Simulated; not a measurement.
## MoRu under changes of volume

One of the cells (14.910 Å³/atom); the others are scaled copies at fixed shape and fractional positions:

```
Ru Mo
1.0
     2.77741    0.00000    0.00000
    -1.38871    2.40531    0.00000
     0.00000    0.00000    4.46371
Ru Mo
1 1
Direct
  0.33333 0.66667 0.50000
  0.66667 0.33333 0.00000
```

The cell comes from a database or a generator and needn't be the stable form of this composition.

```yaml
Program: an electronic-structure code
Functional: HSE06
Potentials_or_basis: built-in PAW
Cutoff: "420 eV (not typed: the program's choice for these potentials)"
k_mesh: 6 × 6 × 4
Occupations: fermi-dirac, width 0.05 eV
Spin: no spin polarisation
```

```tsv
volume (Å³/atom)	energy over the lowest point (meV/atom)	pressure (GPa)
14.015	3.78	5.6
14.314	0.00	-1.2
14.612	8.32	-7.3
14.910	?	?
15.208	55.77	-17.4
15.506	92.60	-21.7
15.805	136.87	-25.5
```

Question: What does the run at 14.910 Å³/atom give?

Answer: Energy over the lowest point 27.31 meV/atom; pressure -12.7 GPa.

Worked out: A Birch-Murnaghan fit of order 3 (a polynomial in V^(-2/3)) to the other rows has its minimum at 14.25 Å³/atom with B0 = V·E''(V) = 319 GPa and B' = 4.9 at fixed shape and positions, which overstates the stiffness. It gives 27.34 meV/atom at 14.910 Å³/atom, against the run's 27.31, and -dE/dV = -12.9 GPa, against -12.7.

Energies are extrapolated to zero smearing.

Caveats: all runs use coarse meshes; the PAW data sets come from PBE, with cores solved anew for the run's functional, which leaves a small shift of forces and pressure; the thresholds are loose for stress.

Cost: 7 timed runs behind this (HSE06 single point; inputs of 2 atoms) needed 14 to 19 s of wall time each (median 18 s), on one NVIDIA H100 GPU, with 2 threads of AMD EPYC 7R13 (Zen 3). The hosts were shared with other jobs. The program was a development build.
